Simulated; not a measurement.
# SrO: energies, forces and stress near the listed structure

How do energy, forces, pressure and gap of SrO change under further strains and shifts, swapped elements, distortions that keep the symmetry, other functionals? Each case is one self-consistent run.

Program: an electronic-structure code. Level of theory: DFT PBE, scalar-relativistic, plane waves, PAW. These are calculated values, not measurements.

1 further run of the same task is left out (set aside as unsound or not needed).

### Step 1. The starting structure

Symmetry: Fm-3m, No. 225, cubic system. The conventional cell has a = 5.140 Å, b = 5.140 Å, c = 5.140 Å, α = 90.00°, β = 90.00°, γ = 90.00°. Sr (site symmetry m-3m) has 6 O at 2.57 Å as nearest neighbours. O (site symmetry m-3m) is surrounded by 6 Sr at 2.57 Å.

As a file:

```cif
data_structure
_symmetry_space_group_name_H-M 'P 1'
_symmetry_Int_Tables_number 1
_cell_length_a 3.6342
_cell_length_b 3.6342
_cell_length_c 3.6342
_cell_angle_alpha 60.000
_cell_angle_beta 60.000
_cell_angle_gamma 60.000
_cell_volume 33.94
loop_
_atom_site_label
_atom_site_type_symbol
_atom_site_fract_x
_atom_site_fract_y
_atom_site_fract_z
_atom_site_occupancy
Sr1 Sr 0.00000 0.00000 0.00000 1
O1 O 0.50000 0.50000 0.50000 1
```

The structure comes from the Crystallography Open Database.

### Step 2. Functional and cell changed: r2SCAN

What differs from the listed cell: strain xx, yy, zz, yz, xz, xy = +3.9, +3.9, +3.9, +0.0, +0.0, +0.0 %.

The input, input.yaml:

```yaml
crystal:
  lattice:
    - [0.0, 2.67066465, 2.67066465]
    - [2.67066465, 0.0, 2.67066465]
    - [2.67066465, 2.67066465, 0.0]
  atoms:
    - { symbol: Sr, position: [0.0, 0.0, 0.0] }
    - { symbol: O, position: [0.5, 0.5, 0.5] }
basis:
  ecutwfc: 500
kpoints:
  mp_grid: { grid: [8, 8, 8] }
hamiltonian:
  xc: r2scan
scf:
  occupations: { method: gaussian, width: 0.02 }
output:
  forces: true
  stress: true
  eigenvalues: true
```

Launch:

```console
$ dft run input.yaml --threads 1 --pin off --max-ram 1331MiB --backend cpu --events-out ev --progress --plain --runs-dir out
```

What it wrote, shortened:

```text
Warning: RAYON_NUM_THREADS=1 ignored (pool sized by the plan → 1); use --threads N
[...]
Pseudopotentials: kind: paw
Pseudopotential: Sr, paw, valence charge 10, recommended cutoff 500 eV (meta_gga), Sr.paw
Pseudopotential: O, paw, valence charge 6, recommended cutoff 500 eV (meta_gga), O.paw
Functional definition: r2SCAN
[...]
Crystal: 2 atoms, lattice volume = 38.097 Å³
Basis set: ecut = 500 eV, 941 PW (Γ), exchange–correlation on 120×120×120 points (64 copies of the dense FFT grid, shifted against one another)
Bands: 12, of which v1, the nominal top of the filled ones, is band 8 counted from 1 (7 counted from 0)
Symmetry: 48 space group operations
Space group: Fm-3m (ITA 225), of the structure as read, at distance tolerance 3.4e-5 Å
k-points: 29 of 512
[...]
SCF iter   1: F=—  HF=-4126.890585 eV  |F-HF|=—  |Δ(HF+E_count)|=         —  Δρ=8.18e-3  dr2=3.65e-2  dr2_τ=4.48e-2  ethr=1.77e-3  ⟨swp⟩=8.9  Hψ=2832  notcnv=0
[...]
SCF iter   7: F=-4126.956160 eV  HF=-4126.956160 eV  |F-HF|=1.88e-8  |Δ(HF+E_count)|=   1.21e-8  Δρ=7.50e-6  dr2=2.28e-8  dr2_τ=6.44e-10  ethr=6.25e-10  ⟨swp⟩=6.0  Hψ=1611  notcnv=0
[...]
SCF converged after 7 iterations
Free energy (F): -4126.956160 eV
[...]
E sigma→0 (E₀):  -4126.956160 eV
Fermi energy:    8.350256 eV
[...]
--- Forces (eV/Å), atoms counted from 1 ---
  atom   1  Sr    -0.00000000     0.00000000     0.00000000
  atom   2  O      0.00000000    -0.00000000    -0.00000000
[...]
--- Stress (GPa, compression-positive) ---
       -7.705346      -0.000000       0.000000
       -0.000000      -7.705346      -0.000000
        0.000000       0.000000      -7.705346
  P = ⅓ Tr σ = -7.7053 GPa (-77.053 kbar)
--- Band table (eV; the first three rows and the last of 29) ---
  k-point 0: bands = ["-27.3468", "-9.4312", "-8.4640", "-8.4640", "-8.4640", "6.4437", "6.4437", "6.4437", "10.3044", "12.9947", "12.9947", "12.9947"]
[...]
```

Run time: 4 s. Hardware: 1 thread of an x86-64 CPU, shared host; peak memory 0.41 GiB.

### Step 3. A change within the space group

The change: strain xx, yy, zz, yz, xz, xy = -0.6, -0.6, -0.6, +0.0, +0.0, +0.0 %.

The input, input.yaml:

```yaml
crystal:
  lattice:
    - [0.0, 2.554432596, 2.554432596]
    - [2.554432596, 0.0, 2.554432596]
    - [2.554432596, 2.554432596, 0.0]
  atoms:
    - { symbol: Sr, position: [0.0, 0.0, 0.0] }
    - { symbol: O, position: [0.5, 0.5, 0.5] }
basis:
  ecutwfc: 420
kpoints:
  mp_grid: { grid: [8, 8, 8] }
hamiltonian:
  xc: pbe
scf:
  occupations: { method: gaussian, width: 0.02 }
output:
  forces: true
  stress: true
  eigenvalues: true
```

Launch:

```console
$ dft run input.yaml --threads 1 --pin off --max-ram 1331MiB --backend cpu --events-out ev --progress --plain --runs-dir out
```

What it wrote, shortened:

```text
Warning: RAYON_NUM_THREADS=1 ignored (pool sized by the plan → 1); use --threads N
[...]
Pseudopotentials: kind: paw
Pseudopotential: Sr, paw, valence charge 10, recommended cutoff 420 eV (normal), Sr.paw
Pseudopotential: O, paw, valence charge 6, recommended cutoff 420 eV (normal), O.paw
Functional definition: PBE
[...]
Crystal: 2 atoms, lattice volume = 33.336 Å³
Basis set: ecut = 420 eV, 645 PW (Γ), exchange–correlation on 50×50×50 points (8 copies of the dense FFT grid, shifted against one another)
Bands: 12, of which v1, the nominal top of the filled ones, is band 8 counted from 1 (7 counted from 0)
Symmetry: 48 space group operations
Space group: Fm-3m (ITA 225), of the structure as read, at distance tolerance 3.2e-5 Å
k-points: 29 of 512
[...]
SCF iter   1: F=—  HF=-4114.603626 eV  |F-HF|=—  |Δ(HF+E_count)|=         —  Δρ=3.70e-4  dr2=6.32e-6  ethr=1.77e-3  ⟨swp⟩=9.0  Hψ=2827  notcnv=0
[...]
SCF iter   6: F=-4114.604493 eV  HF=-4114.604493 eV  |F-HF|=6.03e-8  |Δ(HF+E_count)|=   3.08e-8  Δρ=1.30e-5  dr2=6.78e-8  ethr=6.25e-10  ⟨swp⟩=3.7  Hψ=1283  notcnv=0
[...]
SCF converged after 6 iterations
Free energy (F): -4114.604493 eV
[...]
E sigma→0 (E₀):  -4114.604493 eV
Fermi energy:    9.803424 eV
[...]
--- Forces (eV/Å), atoms counted from 1 ---
  atom   1  Sr    -0.00000000    -0.00000000    -0.00000000
  atom   2  O      0.00000000    -0.00000000     0.00000000
[...]
--- Stress (GPa, compression-positive) ---
        4.744903      -0.000000      -0.000000
       -0.000000       4.744903      -0.000000
       -0.000000       0.000000       4.744903
  P = ⅓ Tr σ = 4.7449 GPa (47.449 kbar)
--- Band table (eV; the first three rows and the last of 29) ---
  k-point 0: bands = ["-24.0854", "-6.9333", "-5.7032", "-5.7032", "-5.7032", "8.1516", "8.1516", "8.1516", "12.3021", "14.4572", "14.4572", "14.4572"]
[...]
```

Run time: 1.2 s. Hardware: 1 thread of an x86-64 CPU, shared host; peak memory 0.29 GiB.

### Step 4. A change within the space group

What differs from the listed cell: strain xx, yy, zz, yz, xz, xy = -1.1, -1.1, -1.1, +0.0, +0.0, +0.0 %.

input.yaml: that of step 3 with these lines changed.

```diff
@@ -2,5 +2,5 @@
   lattice:
-    - [0.0, 2.554432596, 2.554432596]
-    - [2.554432596, 0.0, 2.554432596]
-    - [2.554432596, 2.554432596, 0.0]
+    - [0.0, 2.540607072, 2.540607072]
+    - [2.540607072, 0.0, 2.540607072]
+    - [2.540607072, 2.540607072, 0.0]
   atoms:
```

Launch:

```console
$ dft run input.yaml --threads 1 --pin off --max-ram 1331MiB --backend cpu --events-out ev --progress --plain --runs-dir out
```

What it wrote, shortened:

```text
Warning: RAYON_NUM_THREADS=1 ignored (pool sized by the plan → 1); use --threads N
[...]
Pseudopotentials: kind: paw
Pseudopotential: Sr, paw, valence charge 10, recommended cutoff 420 eV (normal), Sr.paw
Pseudopotential: O, paw, valence charge 6, recommended cutoff 420 eV (normal), O.paw
Functional definition: PBE
[...]
Crystal: 2 atoms, lattice volume = 32.798 Å³
Basis set: ecut = 420 eV, 645 PW (Γ), exchange–correlation on 50×50×50 points (8 copies of the dense FFT grid, shifted against one another)
Bands: 12, of which v1, the nominal top of the filled ones, is band 8 counted from 1 (7 counted from 0)
Symmetry: 48 space group operations
Space group: Fm-3m (ITA 225), of the structure as read, at distance tolerance 3.2e-5 Å
k-points: 29 of 512
[...]
SCF iter   1: F=—  HF=-4114.584369 eV  |F-HF|=—  |Δ(HF+E_count)|=         —  Δρ=3.94e-4  dr2=1.08e-5  ethr=1.77e-3  ⟨swp⟩=9.0  Hψ=2783  notcnv=0
[...]
SCF iter   6: F=-4114.585452 eV  HF=-4114.585452 eV  |F-HF|=1.38e-8  |Δ(HF+E_count)|=   1.30e-8  Δρ=6.18e-6  dr2=1.56e-8  ethr=3.83e-10  ⟨swp⟩=3.0  Hψ=1188  notcnv=0
[...]
SCF converged after 6 iterations
Free energy (F): -4114.585452 eV
[...]
E sigma→0 (E₀):  -4114.585452 eV
Fermi energy:    9.982398 eV
[...]
--- Forces (eV/Å), atoms counted from 1 ---
  atom   1  Sr    -0.00000000     0.00000000     0.00000000
  atom   2  O      0.00000000    -0.00000000    -0.00000000
[...]
--- Stress (GPa, compression-positive) ---
        6.518351      -0.000000       0.000000
        0.000000       6.518351       0.000000
        0.000000      -0.000000       6.518351
  P = ⅓ Tr σ = 6.5184 GPa (65.184 kbar)
--- Band table (eV; the first three rows and the last of 29) ---
  k-point 0: bands = ["-23.8456", "-6.7685", "-5.4442", "-5.4442", "-5.4442", "8.3354", "8.3354", "8.3354", "12.6081", "14.6774", "14.6774", "14.6774"]
[...]
```

Wall time 1.3 s (1 thread of an x86-64 CPU, shared host); peak memory 0.29 GiB.

### Step 5. A change within the space group

Against the listed cell: strain xx, yy, zz, yz, xz, xy = -1.7, -1.7, -1.7, +0.0, +0.0, +0.0 %.

input.yaml: that of step 4 with these lines changed.

```diff
@@ -2,5 +2,5 @@
   lattice:
-    - [0.0, 2.540607072, 2.540607072]
-    - [2.540607072, 0.0, 2.540607072]
-    - [2.540607072, 2.540607072, 0.0]
+    - [0.0, 2.525496648, 2.525496648]
+    - [2.525496648, 0.0, 2.525496648]
+    - [2.525496648, 2.525496648, 0.0]
   atoms:
@@ -20 +20,2 @@
   eigenvalues: true
+  populations: true
```

Launch:

```console
$ dft run input.yaml --threads 1 --pin off --max-ram 1331MiB --backend cpu --events-out ev --progress --plain --runs-dir out
```

What it wrote, shortened:

```text
Warning: RAYON_NUM_THREADS=1 ignored (pool sized by the plan → 1); use --threads N
[...]
Pseudopotentials: kind: paw
Pseudopotential: Sr, paw, valence charge 10, recommended cutoff 420 eV (normal), Sr.paw
Pseudopotential: O, paw, valence charge 6, recommended cutoff 420 eV (normal), O.paw
Functional definition: PBE
[...]
Crystal: 2 atoms, lattice volume = 32.216 Å³
Basis set: ecut = 420 eV, 609 PW (Γ), exchange–correlation on 48×48×48 points (8 copies of the dense FFT grid, shifted against one another)
Bands: 12, of which v1, the nominal top of the filled ones, is band 8 counted from 1 (7 counted from 0)
Symmetry: 48 space group operations
Space group: Fm-3m (ITA 225), of the structure as read, at distance tolerance 3.2e-5 Å
k-points: 29 of 512
[...]
SCF iter   1: F=—  HF=-4114.557237 eV  |F-HF|=—  |Δ(HF+E_count)|=         —  Δρ=4.24e-4  dr2=1.61e-5  ethr=1.77e-3  ⟨swp⟩=8.9  Hψ=2820  notcnv=0
[...]
SCF iter   6: F=-4114.558141 eV  HF=-4114.558141 eV  |F-HF|=1.73e-8  |Δ(HF+E_count)|=   1.52e-9  Δρ=7.10e-6  dr2=1.96e-8  ethr=4.59e-10  ⟨swp⟩=3.1  Hψ=1172  notcnv=0
[...]
SCF converged after 6 iterations
Free energy (F): -4114.558141 eV
[...]
E sigma→0 (E₀):  -4114.558141 eV
Fermi energy:    10.182649 eV
[...]
--- Forces (eV/Å), atoms counted from 1 ---
  atom   1  Sr    -0.00000000     0.00000000     0.00000000
  atom   2  O      0.00000000    -0.00000000     0.00000000
[...]
--- Stress (GPa, compression-positive) ---
        8.615241      -0.000000      -0.000000
        0.000000       8.615241       0.000000
        0.000000      -0.000000       8.615241
  P = ⅓ Tr σ = 8.6152 GPa (86.152 kbar)
--- Band table (eV; the first three rows and the last of 29) ---
  k-point 0: bands = ["-23.5797", "-6.5833", "-5.1559", "-5.1559", "-5.1559", "8.5423", "8.5423", "8.5423", "12.9511", "14.9226", "14.9226", "14.9226"]
[...]
--- Löwdin populations: 2 sites ---
  site symbol       q [e]
     0     Sr      8.3424
     1      O      7.3519
  spilling = 0.019105 (of n_electrons = 16.000000)
```

Run time: 1.6 s. Hardware: 1 thread of an x86-64 CPU, shared host; peak memory 0.29 GiB.

Site by site:

| atom | Löwdin electrons |
| --- | --- |
| Sr1 | 8.34 |
| O2 | 7.35 |

The Löwdin counts miss 0.31 of the 16 electrons, which the atomic orbitals do not span, so they are no charges.

### Step 6. One element swapped, cell strained: Sr → Ca, first probe

What differs from the listed cell: Ca takes all sites of Sr, and lengths are scaled by 0.956 as a first guess of the size; strain xx, yy, zz, yz, xz, xy = -3.0, -3.0, -3.0, +0.0, +0.0, +0.0 %.

The input, input.yaml:

```yaml
crystal:
  lattice:
    - [0.0, 2.3843206974, 2.3843206974]
    - [2.3843206974, 0.0, 2.3843206974]
    - [2.3843206974, 2.3843206974, 0.0]
  atoms:
    - { symbol: Ca, position: [0.0, 0.0, 0.0] }
    - { symbol: O, position: [0.5, 0.5, 0.5] }
basis:
  ecutwfc: 420
kpoints:
  mp_grid: { grid: [6, 6, 6] }
hamiltonian:
  xc: pbe
scf:
  occupations: { method: gaussian, width: 0.1 }
output:
  forces: true
  stress: true
  eigenvalues: true
```

Launch:

```console
$ dft run input.yaml --threads 1 --pin off --max-ram 1331MiB --backend cpu --events-out ev --progress --plain --runs-dir out
```

What it wrote, shortened:

```text
[...]
SCF converged after 7 iterations
Free energy (F): -2387.708288 eV
[...]
E sigma→0 (E₀):  -2387.708288 eV
Fermi energy:    9.782425 eV
[...]
--- Forces (eV/Å), atoms counted from 1 ---
  atom   1  Ca    -0.00000000    -0.00000000    -0.00000000
  atom   2  O      0.00000000    -0.00000000     0.00000000
[...]
--- Stress (GPa, compression-positive) ---
        4.461612      -0.000000      -0.000000
       -0.000000       4.461612       0.000000
       -0.000000      -0.000000       4.461612
  P = ⅓ Tr σ = 4.4616 GPa (44.616 kbar)
--- Band table (eV; the first three rows and the last of 16) ---
  k-point 0: bands = ["-29.5836", "-10.3313", "-10.3313", "-10.3313", "-7.6025", "7.9586", "7.9586", "7.9586", "12.8858", "14.2546", "14.2546", "14.2546"]
[...]
```

Run time: 1 s. Hardware: 1 thread of an x86-64 CPU, shared host; peak memory 0.28 GiB.

(Part 1 of 2 ends here.)
